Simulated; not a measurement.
# CsNb7: further runs on a relaxed guess

Aim: for this structure of CsNb7, see whether it has a gap, which orbitals make up the states near it and how charge is shared.

Program: an electronic-structure code. Level of theory: DFT PBE, scalar-relativistic, plane waves, PAW. These are calculated values, not measurements.

## 1. The system as given

The structure is cubic, space group Fm-3m (No. 225). The conventional cell has a = 8.584 Å, b = 8.584 Å, c = 8.584 Å, α = 90.00°, β = 90.00°, γ = 90.00°. Cs (site symmetry m-3m) has 12 Nb at 3.03 Å in its first shell of neighbours. Nb (site symmetry m-3m) is surrounded by 12 Nb at 3.03 Å. Nb (site symmetry mmm) has 10 Nb at 3.03 Å and 2 Cs at 3.03 Å in its first shell of neighbours.

As a file:

```
Cs Nb
1.0
     0.00000    4.29205    4.29205
     4.29205    0.00000    4.29205
     4.29205    4.29205    0.00000
Cs Nb
1 7
Direct
  0.00000 0.00000 0.00000
  0.50000 0.50000 0.50000
  0.00000 0.00000 0.50000
  0.50000 0.00000 0.50000
  0.00000 0.50000 0.50000
  0.50000 0.50000 0.00000
  0.00000 0.50000 0.00000
  0.50000 0.00000 0.00000
```

The cell was relaxed beforehand at this level, from a database cell with other species swapped in; it is a trial structure. At a tolerance of 0.05 Å it has space group Fm-3m (No. 225); it has 19.77 Å³/atom, an uncorrected energy of +1.03 eV/atom over the elements.

## 2. Static run: bands, density of states and charges

The input, input.yaml:

```yaml
crystal:
  lattice:
    - [0.0, 4.2920476401, 4.2920476401]
    - [4.2920476401, 0.0, 4.2920476401]
    - [4.2920476401, 4.2920476401, 0.0]
  atoms:
    - { symbol: Cs, position: [0.0, 0.0, 0.0] }
    - { symbol: Nb, position: [0.5, 0.5, 0.5] }
    - { symbol: Nb, position: [0.0, 0.0, 0.5] }
    - { symbol: Nb, position: [0.5, 0.0, 0.5] }
    - { symbol: Nb, position: [0.0, 0.5, 0.5] }
    - { symbol: Nb, position: [0.5, 0.5, 0.0] }
    - { symbol: Nb, position: [0.0, 0.5, 0.0] }
    - { symbol: Nb, position: [0.5, 0.0, 0.0] }
basis:
  ecutwfc: 420
kpoints:
  mp_grid: { grid: [8, 8, 8] }
  band_path:
    path:
      - [[0.0, 0.0, 0.0], [0.5, 0.0, 0.5], [0.625, 0.25, 0.625]]
      - [[0.375, 0.375, 0.75], [0.0, 0.0, 0.0], [0.5, 0.5, 0.5], [0.5, 0.25, 0.75], [0.5, 0.0, 0.5]]
    npoints: 14
hamiltonian:
  xc: pbe
scf:
  occupations: { method: gaussian, width: 0.1 }
  n_extra_bands: 20
output:
  forces: true
  stress: true
  eigenvalues: true
  populations: true
  dos: { projected: true, de: 0.02, nscf_kmesh: { grid: [10, 10, 10] } }
  bader: true
  write_density: true
  write_potential: true
  elf: true
  volumetric_format: npy
```

On the command line:

```bash
$ dft run input.yaml --threads 1 --pin off --max-ram 2560MiB --backend cpu --events-out ev --progress --plain --runs-dir out
```

Output:

```text
Warning: RAYON_NUM_THREADS=1 ignored (pool sized by the plan → 1); use --threads N
scf.n_extra_bands = 20 over 50 filled bands (N_el = 100.0): the run solves 70 bands
Engine: dft, aarch64-unknown-linux-gnu
Pseudopotentials: kind: paw
Pseudopotential: Cs, paw, valence charge 9, recommended cutoff 420 eV (normal), Cs.paw
Pseudopotential: Nb, paw, valence charge 13, recommended cutoff 420 eV (normal), Nb.paw
Functional definition: PBE
  parameter kappa = 0.804
  parameter beta = 0.06672455060314922
  exchange = pbe_x(kappa = kappa, mu = beta*pi^2/3)
  correlation = pbe_c(beta = beta)
Crystal: 8 atoms, lattice volume = 158.133 Å³
Basis set: ecut = 420 eV, 3119 PW (Γ), exchange–correlation on 90×90×90 points (8 copies of the dense FFT grid, shifted against one another)
Bands: 70, of which v1, the nominal top of the filled ones, is band 50 counted from 1 (49 counted from 0)
Symmetry: 48 space group operations
Space group: Fm-3m (ITA 225), of the structure as read, at distance tolerance 5.4e-5 Å
k-points: 29 of 512
Non-local potential: Cs, projectors of the file, l = 0: 3, l = 1: 2, l = 2: 2, l = 3: 2
Non-local potential: Nb, projectors of the file, l = 0: 3, l = 1: 2, l = 2: 2, l = 3: 1
PAW form: soft (Blöchl's): semilocal exchange-correlation on the pseudo side does not see the compensation charge
PAW one-centre angular grid: Cs, 194 points (default); XC on 64 Gauss nodes
PAW one-centre angular grid: Nb, 590 points (default); XC on 64 Gauss nodes
Initial density: superposition of atomic densities (neutral atoms: chi_scale 0, normalization atom), corrected by the library's trained network
Initial wavefunctions: pseudopotential atomic-orbital guess
Functional: x = pbe(κ = 0.804, μ = 0.2195149727645171), c = pbe(β = 0.06672455060314922)
SCF iter   1: F=—  HF=-37528.546682 eV  |F-HF|=—  |Δ(HF+E_count)|=         —  Δρ=1.18e-2  dr2=2.26e-1  ethr=1.77e-3  ⟨swp⟩=5.8  Hψ=8108  notcnv=0  defer=5
preconditioner: auto → Kerker (q_TF=auto, 2.528 Å⁻¹)  [metal: Δε(μ)=0.006 eV  Ē_g=5.096 eV  σ=0.100 eV  W_gap=0.03  n_scr=50 (ndim 8)  ℏωp=19.1 eV  f_vac=0.000  D(μ)=12.04/eV (n_scr^D=136)]
SCF iter   2: F=—  HF=-37528.521275 eV  |F-HF|=—  |Δ(HF+E_count)|=   2.54e-2  Δρ=6.50e-3  dr2=6.49e-2  ethr=2.26e-4  ⟨swp⟩=1.0  Hψ=2349  notcnv=0  defer=11
SCF iter   3: F=—  HF=-37528.512064 eV  |F-HF|=—  |Δ(HF+E_count)|=   9.21e-3  Δρ=9.42e-4  dr2=1.48e-3  ethr=6.49e-5  ⟨swp⟩=2.1  Hψ=2130  notcnv=0  defer=11
SCF iter   4: F=—  HF=-37528.511886 eV  |F-HF|=—  |Δ(HF+E_count)|=   1.79e-4  Δρ=2.00e-4  dr2=1.12e-4  ethr=1.48e-6  ⟨swp⟩=2.2  Hψ=2135  notcnv=0  defer=11
SCF iter   5: F=—  HF=-37528.511879 eV  |F-HF|=—  |Δ(HF+E_count)|=   6.37e-6  Δρ=4.93e-5  dr2=7.66e-6  ethr=1.12e-7  ⟨swp⟩=2.0  Hψ=2216  notcnv=0  defer=11
SCF iter   6: F=—  HF=-37528.512065 eV  |F-HF|=—  |Δ(HF+E_count)|=   1.86e-4  Δρ=9.62e-6  dr2=2.20e-7  ethr=7.66e-9  ⟨swp⟩=2.0  Hψ=2333  notcnv=0  defer=12
SCF iter   7: F=-37528.512065 eV  HF=-37528.512065 eV  |F-HF|=1.12e-9  |Δ(HF+E_count)|=   2.96e-8  Δρ=1.55e-6  dr2=3.55e-9  ethr=1.00e-10  ⟨swp⟩=11.4  Hψ=11435  notcnv=0
SCF 1 converged in 7 iterations: F = -37528.512065 eV  dr2 = 3.55e-9
NSCF: frozen V_eff on 86 k-points
NSCF: frozen V_eff on 47 k-points
SCF converged after 7 iterations
Free energy (F): -37528.512065 eV
Harris-Foulkes:  -37528.512065 eV  (|F-HF|=1.12e-9)
Internal energy: -37528.450112 eV  (E = F + TS)
E sigma→0 (E₀):  -37528.481088 eV
Entropy (-TS):   -0.061953 eV (-7.744 meV/atom)
Fermi energy:    16.888689 eV
--- Per-component energies (eV) ---
  E_band       = -556.052776
  E_kinetic    = 2901.962126
  E_local      = -5380.629965  (includes V_loc(G=0)·N_el)
  E_nonlocal   = 872.921787
  E_hartree    = 1719.476015
  E_xc         = -1401.168122
  E_vxc        = -1615.221934  (∫ρ·V_xc dr)
  E_paw        = -26581.099666  (= ΣΔE_a)
  E_vpaw       = -774.036464  (= ΣTr[D̂ρ^β])
  E_aug_tail   = 0.000047  (compensation charges beyond the density's cutoff)
  E_ewald      = -9659.912334
  E_smearing   = -0.061953  (= −TS)
  E_closure    = -0.000000  (closes the sum)
  Σ components = -37528.512065   (vs F -37528.512065, Δ=0.00e0)
--- Forces (eV/Å), atoms counted from 1 ---
  atom   1  Cs    -0.00000000     0.00000000    -0.00000000
  atom   2  Nb     0.00000000     0.00000000     0.00000000
  atom   3  Nb     0.00000000     0.00000000     0.00000000
  atom   4  Nb     0.00000000     0.00000000    -0.00000000
  atom   5  Nb     0.00000000    -0.00000000    -0.00000000
  atom   6  Nb     0.00000000     0.00000000     0.00000000
  atom   7  Nb     0.00000000     0.00000000    -0.00000000
  atom   8  Nb     0.00000000    -0.00000000    -0.00000000
  max |Σ_I F_I| component: 2.99e-28 eV/Å
--- Stress (GPa, compression-positive) ---
       -0.000051      -0.000000       0.000000
       -0.000000      -0.000051      -0.000000
       -0.000000       0.000000      -0.000051
  P = ⅓ Tr σ = -0.0001 GPa (-0.001 kbar)
--- Band table (eV; the first three rows and the last of 29) ---
  k-point 0: bands = ["-38.1028", "-37.9844", "-37.9844", "-37.9844", "-37.9328", "-37.9328", "-37.7602", "-14.6021", "-14.5608", "-14.5608", "-14.5608", "-14.4896", "-14.4896", "-14.4896", "-14.1078", "-14.1078", "-14.1078", "-13.8325", "-13.8325", "-13.8325", "-13.7525", "-13.7525", "-13.7525", "-13.7219", "-13.7219", "-13.5487", "-13.5487", "-13.5487", "-6.0587", "6.8231", "6.8231", "6.8231", "11.2446", "12.9230", "12.9230", "12.9883", "13.1004", "13.1004", "13.1004", "13.7003", "13.7003", "13.7003", "15.0481", "16.4775", "16.4775", "16.4775", "16.8268", "16.8268", "16.8268", "17.2083", "17.2083", "17.2083", "17.2513", "17.2513", "17.8395", "18.7943", "18.7943", "18.7943", "19.4378", "19.4378", "20.8881", "20.9466", "20.9466", "20.9466", "21.1426", "21.1426", "21.3692", "21.3692", "21.3692", "21.5404"]
  k-point 1: bands = ["-38.0981", "-37.9885", "-37.9824", "-37.9824", "-37.9348", "-37.9348", "-37.7610", "-14.5839", "-14.5517", "-14.5454", "-14.5454", "-14.4710", "-14.4703", "-14.4703", "-14.1175", "-14.1175", "-14.1024", "-13.8527", "-13.8334", "-13.8334", "-13.7671", "-13.7671", "-13.7583", "-13.7300", "-13.7300", "-13.5825", "-13.5534", "-13.5534", "-6.0426", "6.6989", "6.7870", "6.7870", "11.4012", "13.0478", "13.0478", "13.0807", "13.1887", "13.2422", "13.2422", "13.7997", "13.7997", "13.8086", "15.1805", "16.3899", "16.3899", "16.5921", "16.6567", "16.8884", "16.8884", "17.0927", "17.2354", "17.2354", "17.3015", "17.3015", "17.6682", "18.4393", "18.4520", "18.4520", "19.3721", "19.3721", "20.3993", "20.3993", "20.6494", "20.9122", "20.9122", "20.9549", "21.3200", "21.3200", "21.4258", "21.4727"]
  k-point 2: bands = ["-38.0847", "-38.0005", "-37.9769", "-37.9769", "-37.9404", "-37.9404", "-37.7627", "-14.5689", "-14.5043", "-14.5030", "-14.5030", "-14.4197", "-14.4197", "-14.4065", "-14.1436", "-14.1436", "-14.0886", "-13.9089", "-13.8506", "-13.8506", "-13.8065", "-13.8065", "-13.7731", "-13.7368", "-13.7368", "-13.6735", "-13.5653", "-13.5653", "-6.0036", "6.4227", "6.7033", "6.7033", "11.8225", "13.2686", "13.3660", "13.3660", "13.4157", "13.6238", "13.6238", "14.1095", "14.1095", "14.1227", "15.4400", "16.0664", "16.0664", "16.2288", "16.8018", "16.9306", "17.0053", "17.0053", "17.3650", "17.3650", "17.4223", "17.5427", "17.5427", "17.6667", "17.7487", "17.7487", "19.2001", "19.2001", "19.2458", "19.2458", "19.9459", "20.3665", "20.3665", "20.9807", "21.0741", "21.2847", "21.2847", "21.3050"]
  k-point 28: bands = ["-38.0226", "-38.0226", "-37.9914", "-37.9854", "-37.9477", "-37.9477", "-37.7665", "-14.4926", "-14.3498", "-14.3498", "-14.3355", "-14.3194", "-14.2202", "-14.1794", "-14.1794", "-14.1626", "-14.1210", "-14.1074", "-14.1074", "-14.0314", "-13.9229", "-13.8229", "-13.7897", "-13.7897", "-13.7854", "-13.6853", "-13.6853", "-13.6268", "-5.9109", "6.2330", "6.2330", "6.4044", "13.7473", "13.8871", "13.8871", "14.6120", "14.7570", "14.8496", "14.8506", "14.8506", "14.9665", "15.2624", "15.3988", "15.3988", "15.6241", "15.6241", "15.7638", "16.0682", "16.1706", "16.2102", "16.6056", "16.6056", "16.8812", "17.4318", "17.4318", "17.7538", "18.2494", "18.2494", "18.4511", "18.5594", "18.5594", "18.5966", "18.6012", "18.9060", "18.9060", "19.8018", "19.9070", "20.2471", "20.4562", "20.7651"]
--- Löwdin populations: 8 sites ---
  site symbol       q [e]
     0     Cs      7.6503
     1     Nb     12.9974
     2     Nb     13.0677
     3     Nb     13.0677
     4     Nb     13.0677
     5     Nb     13.0677
     6     Nb     13.0677
     7     Nb     13.0677
  spilling = 0.009461 (of n_electrons = 100.000000)
--- Bader charges: 8 sites ---
  site symbol  charge [e]  shift [e]
     0     Cs     -0.3034     0.0000
     1     Nb      0.0808     0.0000
     2     Nb      0.0371     0.0000
     3     Nb      0.0371     0.0000
     4     Nb      0.0371     0.0000
     5     Nb      0.0371     0.0000
     6     Nb      0.0371     0.0000
     7     Nb      0.0371     0.0000
  estimated error of the sums over rays = 5.8e-4 e
```

It took 2.8 min on 1 thread of Arm Neoverse N1, shared host; peak memory 0.82 GiB.

By site:

```
atom  Löwdin electrons  Bader charge (e)  Bader volume (Å³)
 Cs1              7.65             -0.30               22.7
 Nb2             13.00             +0.08               19.2
 Nb3             13.07             +0.04               19.4
 Nb4             13.07             +0.04               19.4
 Nb5             13.07             +0.04               19.4
 Nb6             13.07             +0.04               19.4
 Nb7             13.07             +0.04               19.4
 Nb8             13.07             +0.04               19.4
```

The Löwdin counts miss 0.95 of the 100 electrons, which the atomic orbitals do not span, so they are no charges.

From bands.tsv, the levels nearest the Fermi level at the path's corners, in eV from the Fermi level:

| point | band 47 | band 48 | band 49 | band 50 | band 51 | band 52 | band 53 | band 54 |
| --- | --- | --- | --- | --- | --- | --- | --- | --- |
| Γ | -0.06 | -0.06 | -0.06 | 0.32 | 0.32 | 0.32 | 0.36 | 0.36 |
| X | -0.86 | -0.86 | -0.77 | -0.75 | -0.52 | -0.14 | 0.26 | 0.26 |
| U | -1.14 | -0.87 | -0.71 | -0.48 | -0.09 | -0.01 | 0.01 | 0.15 |
| K | -1.14 | -0.87 | -0.71 | -0.48 | -0.09 | -0.01 | 0.01 | 0.15 |
| Γ | -0.06 | -0.06 | -0.06 | 0.32 | 0.32 | 0.32 | 0.36 | 0.36 |
| L | -0.65 | -0.32 | -0.17 | -0.17 | 0.23 | 0.23 | 0.75 | 0.75 |
| W | -1.12 | -0.82 | -0.72 | -0.68 | -0.28 | -0.28 | -0.01 | 0.54 |
| X | -0.86 | -0.86 | -0.77 | -0.75 | -0.52 | -0.14 | 0.26 | 0.26 |

Counts of states by energy window (eV from the Fermi level), total and by projection:

```
from  to  total  Nb 5s  Nb 4d
  -5  -4   0.90   0.53   0.18
  -4  -3   5.78   1.57   3.83
  -3  -2  10.48   0.98   9.02
  -2  -1   9.12   0.41   8.02
  -1   0   9.41   0.62   8.13
   0   1  12.41   0.68  10.71
   1   2  10.85   0.51   9.32
   2   3   7.01   0.31   6.18
```

The solved bands begin to run out at 3.6 eV, so nothing above is shown.

Below -5 eV lie 64 or so more states.

Axes a, b and c in the maps are those of this run's conventional cell (a, b, c = 8.584, 8.584, 8.584 Å).

Density in a lattice plane of the grid's cell (edges 8.58 and 8.58 Å, at 0.000 of the third edge), which holds Cs and Nb.

Ten even steps from '0' (-0.01 e/Å³) to '9' (5.04 e/Å³):
```
111000000027972000000011
111000000001210000000011
000001210000000001210000
000027972000000027972000
000049894000000049894000
000027972000000027972000
000001210000000001210000
210000000011111000000001
972000000011111000000027
894000000121012100000049
972000000011111000000027
210000000011111000000001
000001210000000001210000
000027972000000027972000
000049894000000049894000
000027972000000027972000
000001210000000001210000
111000000001210000000011
111000000027972000000011
012100000049894000000121
```
Columns run along the first of these edges and rows up along the second, over one cell in 24 and 20 even steps from the bottom left corner. Atoms in the plane (fractional): Cs at (0.00, 0.00), Cs at (0.50, 0.50), Nb at (0.00, 0.50), Nb at (0.50, 0.00), Nb at (0.25, 0.75), Nb at (0.75, 0.25), Nb at (0.25, 0.25), Nb at (0.75, 0.75).

ELF in the same plane.

Ten even steps from '0' (0.02) to '9' (0.81):
```
379722453269896235422797
997311223224542232211379
542114642232123224641124
221169896235553269896112
542287078224542287078224
553269896112221169896235
123224641124542114642232
542232211379997311223224
896235422797379722453269
077225533891019833552277
896235422797379722453269
542232211379997311223224
123224641124542114642232
553269896112221169896235
542287078224542287078224
221169896235553269896112
542114642232123224641124
997311223224542232211379
379722453269896235422797
019833552277077225533891
```
Columns run along the first of these edges and rows up along the second, over one cell in 24 and 20 even steps from the bottom left corner. Atoms in the plane (fractional): Cs at (0.00, 0.00), Cs at (0.50, 0.50), Nb at (0.00, 0.50), Nb at (0.50, 0.00), Nb at (0.25, 0.75), Nb at (0.75, 0.25), Nb at (0.25, 0.25), Nb at (0.75, 0.75).

Both are smooth fields of the valence electrons: close to the nuclei they are not physical.

Outside the cores ELF peaks at 0.60 between the atoms, 1.8 Å from Nb.

## 3. A further run, with the input changed

The input, input.yaml:

```yaml
crystal:
  lattice:
    - [0.0, 4.2920476401, 4.2920476401]
    - [4.2920476401, 0.0, 4.2920476401]
    - [4.2920476401, 4.2920476401, 0.0]
  atoms:
    - { symbol: Cs, position: [0.0, 0.0, 0.0] }
    - { symbol: Nb, position: [0.5, 0.5, 0.5] }
    - { symbol: Nb, position: [0.0, 0.0, 0.5] }
    - { symbol: Nb, position: [0.5, 0.0, 0.5] }
    - { symbol: Nb, position: [0.0, 0.5, 0.5] }
    - { symbol: Nb, position: [0.5, 0.5, 0.0] }
    - { symbol: Nb, position: [0.0, 0.5, 0.0] }
    - { symbol: Nb, position: [0.5, 0.0, 0.0] }
basis:
  ecutwfc: 420
kpoints:
  mp_grid: { grid: [8, 7, 9] }
hamiltonian:
  xc: pbe
scf:
  occupations: { method: gaussian, width: 0.1 }
  max_iter: 100
output:
  forces: true
  eigenvalues: true
  stress: true
```

On the command line:

```bash
$ dft run input.yaml --threads 1 --pin off --max-ram 2560MiB --backend cpu --events-out ev --progress --plain --runs-dir out
```

Output, cut to the lines that bear on the results:

```text
Warning: crystal.symmetry: narrowed to the stabiliser of the k-point mesh — unitary ops 48 → 2; excluded 46 operations that carry a point of the 8×7×9 mesh (shift [0, 0, 0]) off the mesh (the run samples exactly the mesh kpoints.mp_grid names, as under crystal.symmetry.detect: false, and [...]
Warning: RAYON_NUM_THREADS=1 ignored (pool sized by the plan → 1); use --threads N
[...]
[... 4 set-up lines as earlier in the session ...]
[...]
Crystal: 8 atoms, lattice volume = 158.133 Å³
Basis set: ecut = 420 eV, 3119 PW (Γ), exchange–correlation on 90×90×90 points (8 copies of the dense FFT grid, shifted against one another)
Bands: 60, of which v1, the nominal top of the filled ones, is band 50 counted from 1 (49 counted from 0)
Symmetry: 2 space group operations
k-points: 253 of 504
[...]
SCF iter   1: F=—  HF=-37528.549305 eV  |F-HF|=—  |Δ(HF+E_count)|=         —  Δρ=1.16e-2  dr2=2.15e-1  ethr=1.77e-3  ⟨swp⟩=6.5  Hψ=59497  notcnv=0
[...]
SCF iter   7: F=-37528.515977 eV  HF=-37528.515977 eV  |F-HF|=1.15e-9  |Δ(HF+E_count)|=   3.27e-8  Δρ=1.99e-6  dr2=5.36e-9  ethr=1.00e-10  ⟨swp⟩=9.6  Hψ=56034  notcnv=0
[...]
SCF converged after 7 iterations
Free energy (F): -37528.515977 eV
[...]
E sigma→0 (E₀):  -37528.485003 eV
Entropy (-TS):   -0.061948 eV (-7.744 meV/atom)
Fermi energy:    16.888119 eV
[...]
--- Forces (eV/Å), atoms counted from 1 ---
  atom   1  Cs     0.00000000     0.00000000     0.00000000
  atom   2  Nb     0.00000000     0.00000000     0.00000000
  atom   3  Nb     0.00000000     0.00000000     0.00000000
  atom   4  Nb     0.00000000     0.00000000     0.00000000
  atom   5  Nb     0.00000000     0.00000000     0.00000000
  atom   6  Nb     0.00000000     0.00000000     0.00000000
  atom   7  Nb     0.00000000     0.00000000     0.00000000
  atom   8  Nb     0.00000000     0.00000000     0.00000000
[...]
--- Stress (GPa, compression-positive) ---
       -0.011089       0.031466       0.040678
        0.031466       0.005424      -0.011551
        0.040678      -0.011551      -0.017278
  P = ⅓ Tr σ = -0.0076 GPa (-0.076 kbar)
--- Band table (eV; the first three rows and the last of 253) ---
[...]
```

It took 3.9 min on 1 thread of Arm Neoverse N1, shared host; peak memory 1.6 GiB.

## 4. Can this result be trusted?

This run ends as converged, with warnings (symmetry narrowed by mesh). Its log warns: «crystal.symmetry: narrowed to the stabiliser of the k-point mesh — unitary ops 48 → 2; excluded 46 operations that carry a point of the 8×7×9 mesh (shift [0, 0 ...»

The suspect setting: kpoints.mp_grid.grid is [8, 7, 9]. What could go wrong: uneven k-mesh. Here it did no harm, as the sound run's energy shows (within 1 meV an atom).

The way back: set kpoints.mp_grid.grid to [8, 8, 8].

```
    run     ending  energy change  pressure (GPa)  gap (eV)  force (eV/Å)  cycles     time
 step 2  converged              0             0.0      0.00          0.00       7  2.8 min
altered  converged  -0.5 meV/atom             0.0      0.00          0.00       7  3.9 min
```

Changing the k-point mesh leaves the energy as it was (-0.5 meV/atom).

## 5. Summary of results

```
                 quantity                          value
                      gap                   none (metal)
states at the Fermi level          14.55 per eV per cell
            Bader charges  Cs -0.30, Nb +0.04 to +0.08 e
```

In words: Bands cross the Fermi level: a metal at this level of theory. Of the projected weight within 0.25 eV of the Fermi level, the largest part is Nb 4d (90 %). Bader charges go up to 0.3 e.
